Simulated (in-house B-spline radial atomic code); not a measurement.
**Hf¹⁶⁺: ionisation energy by several methods**

Which functional gets the ionisation energy of Hf¹⁶⁺ right? Each run solves Hf¹⁶⁺ and then the next ion ([Kr] 4d10 4f9).

Method: Dirac-Coulomb, several functionals; spherical all-electron atom at the radial basis limit. Code: in-house B-spline radial atomic code version 1.

**1. The system**

- element: hafnium (Z = 72)
- charge: +16
- electrons: 56
- configuration: [Kr] 4d10 4f10
- nucleus: Fermi, rms radius 5.347 fm

Outer shells as boxes (Hund's rule):

[Kr] 4d10 4f10
```
[Kr] core
4d [↑↓][↑↓][↑↓][↑↓][↑↓]
4f [↑↓][↑↓][↑↓][↑ ][↑ ][↑ ][↑ ]
```

The boxes only draw the filling; these runs are spin-restricted and spherical.

**2. relativistic LDA**

Settings, as recorded:

```ini
Z = 72
electrons = 56.0
configuration = [Kr] 4d10 4f10
hamiltonian = dirac
method = lda_x_rel,vwn
spin_polarised = False
nucleus = fermi
rms_radius = 5.347
mass_number = 180
atomic_mass = 179.946559537
speed_of_light = 137.035999084
```

Results of the run (chosen fields of its result record, rounded):

```text
{
  "status": "converged",
  "scf [iteration, energy, orbital gradient]": [
    [1, -14862.5721194, 3.37],
    [2, -14922.419512, 2.22],
    [3, -14964.5170643, 0.472],
    [4, -14966.937662, 0.0939],
    [5, -14966.9959664, 0.0524],
    [6, -14967.024146, 0.0147],
    [7, -14967.0266743, 0.000769],
    [8, -14967.0266812, 1.13e-05],
    [9, -14967.0266812, 4.65e-07]
  ],
  "energy [hartree]": {"total": -14967.0266812, "kinetic": 16680.7714631, "nuclear": -36491.446487, "coulomb": 5102.06011466, "xc": -258.411771949},
  "qed [hartree]": {"self_energy": 12.485, "uehling": -2.271165, "wichmann_kroll": 0.08655381},
  "recoil [hartree]": 0.02848184,
  "orbitals [hartree, bohr; first row names the columns]": [
    ["name", "occ", "eps", "<r>", "<r^2>", "<1/r>", "r_max", "density_at_nucleus", "small_component", "self_energy", "hyperfine_A/g_I (MHz)"],
    ["1s1/2", 2.0, -2392.5031, 0.019074, 0.00049944, 83.39, 0.011961, 462420.0, 0.072772, 5.0084, 145320000.0],
    ["2s1/2", 2.0, -420.59404, 0.080073, 0.0076389, 20.227, 0.068537, 65023.0, 0.016434, 0.72402, 19332000.0],
    ["2p1/2", 2.0, -402.77912, 0.066336, 0.0054664, 20.204, 0.051079, 3702.3, 0.016513, 0.043743, 6156200.0],
    ["2p3/2", 4.0, -359.5132, 0.074023, 0.0066692, 17.185, 0.057683, "-", 0.015008, 0.086165, 700480.0],
    ["3s1/2", 2.0, -106.18981, 0.20881, 0.049972, 7.4273, 0.19304, 14520.0, 0.0053818, 0.16613, 4281000.0],
    ["3p1/2", 2.0, -98.202717, 0.19851, 0.045904, 7.3487, 0.18083, 922.85, 0.0053323, 0.015004, 1356800.0],
    ["3p3/2", 4.0, -88.913895, 0.2128, 0.052533, 6.5691, 0.19446, "-", 0.0048997, 0.022366, 154090.0],
    ["3d3/2", 4.0, -75.264651, 0.18646, 0.040845, 6.4659, 0.15243, "-", 0.0047916, -0.001092, 79619.0],
    ["3d5/2", 6.0, -73.226658, 0.19087, 0.04267, 6.2788, 0.15623, "-", 0.0046705, 0.004038, 31462.0],
    ["4s1/2", 2.0, -31.676207, 0.46428, 0.24329, 3.1563, 0.43699, 3657.6, 0.0018052, 0.041707, 1076300.0],
    ["4p1/2", 2.0, -28.369905, 0.46875, 0.24988, 3.0553, 0.43663, 228.06, 0.001725, 0.0035859, 326720.0],
    ["4p3/2", 4.0, -26.161277, 0.49911, 0.28281, 2.7883, 0.46477, "-", 0.0015657, 0.0052632, 36636.0],
    ["4d3/2", 4.0, -20.66247, 0.51108, 0.30113, 2.5982, 0.4605, "-", 0.0013973, -0.00015689, 16682.0],
    ["4d5/2", 6.0, -20.241611, 0.52081, 0.31239, 2.5353, 0.46925, "-", 0.0013561, 0.00089906, 6554.8],
    ["4f5/2", 4.2857, -13.283193, 0.54789, 0.35532, 2.2046, 0.42861, "-", 0.0010546, -0.00017595, 2673.3],
    ["4f7/2", 5.7143, -13.197867, 0.55269, 0.36129, 2.183, 0.4326, "-", 0.0010399, 0.00013771, 1443.7]
  ],
  "sum_r [bohr^k]": {"-1": 506.8503, "1": 18.722, "2": 9.65889},
  "density_at_nucleus [bohr^-3]": 1100952.0,
  "ionisation_energy [hartree]": 13.9186858
}
```

Run time: 0.85 s. Hardware: 1 thread, shared host.

The run also solves the next ion with the same method; the record keeps the difference, ionisation_energy.

**3. exchange-only LDA**

Settings: those of step 2 with these lines changed.

```diff
@@ -4,3 +4,3 @@
 hamiltonian = dirac
-method = lda_x_rel,vwn
+method = lda,
 spin_polarised = False
```

Result record:

```text
{
  "status": "converged",
  "iterations": 9,
  "energy [hartree]": {"total": -14988.8398847, "kinetic": 16768.2128449, "nuclear": -36584.2555684, "coulomb": 5107.80764607, "xc": -280.604807292},
  "breit [hartree]": {"gaunt": 17.41291, "retardation": -1.843352, "frequency_dependence": -0.2848144},
  "qed [hartree]": {"self_energy": 12.58542, "uehling": -2.291583, "wichmann_kroll": 0.0872861},
  "recoil [hartree]": 0.02848581,
  "total_with_corrections [hartree]": -14963.1455324,
  "orbitals [hartree, bohr; first row names the columns]": [
    ["name", "occ", "eps", "<r>"],
    ["1s1/2", 2.0, -2406.679, 0.019003],
    ["2s1/2", 2.0, -422.45599, 0.079824],
    ["2p1/2", 2.0, -404.31382, 0.066138],
    ["2p3/2", 4.0, -360.55522, 0.073862],
    ["3s1/2", 2.0, -106.4929, 0.20829],
    ["3p1/2", 2.0, -98.410064, 0.19808],
    ["3p3/2", 4.0, -89.027041, 0.21246],
    ["3d3/2", 4.0, -75.260298, 0.18626],
    ["3d5/2", 6.0, -73.211585, 0.19069],
    ["4s1/2", 2.0, -31.677551, 0.46332],
    ["4p1/2", 2.0, -28.343091, 0.46797],
    ["4p3/2", 4.0, -26.113941, 0.49852],
    ["4d3/2", 4.0, -20.585334, 0.51091],
    ["4d5/2", 6.0, -20.162786, 0.52068],
    ["4f5/2", 4.2857, -13.189575, 0.5486],
    ["4f7/2", 5.7143, -13.104372, 0.55343]
  ],
  "sum_r [bohr^k]": {"-1": 508.1396, "1": 18.71515, "2": 9.659384},
  "ionisation_energy [hartree]": 13.8242973,
  "ionisation_energy_with_corrections [hartree]": 13.8267458
}
```

Wall time 1 s (1 thread, shared host).

**4. The ladder**

| method | rung | total energy (hartree) | ΔSCF (eV) | −ε highest (eV) | ΔSCF less tabulated (eV) |
| --- | --- | --- | --- | --- | --- |
| relativistic LDA | LDA | -14967.0267 | 378.75 | 359.13 (4f7/2) | -20.25 |
| exchange-only LDA | LDA | -14988.8399 | 376.18 | 356.59 (4f7/2) | -22.82 |

**Reading.** Against the tabulated ionisation energy, 399 ± 20 eV (tabulated theoretical; NIST Atomic Spectra Database), the best here is relativistic LDA (-20.25 eV) and the worst exchange-only LDA (-22.82 eV, or 5.7 %). The table's own uncertainty is as large as these misses, so the order means little. Open shells are averaged spherically here, while tables refer to the lowest levels. For the semilocal functionals minus the highest level recovers only 95 % of their own ΔSCF value, a mark of self-interaction.

Members of this set that are not shown: 2 used exact exchange with fractional occupations of an open shell, which is unsound here.

Cost against accuracy (CPU time on one thread of a shared host; * marks runs that also wrote radial tables):

| method | CPU time | miss (eV) |
| --- | --- | --- |
| relativistic LDA | 0.85 s | -20.25 |
| exchange-only LDA | 1 s | -22.82 |
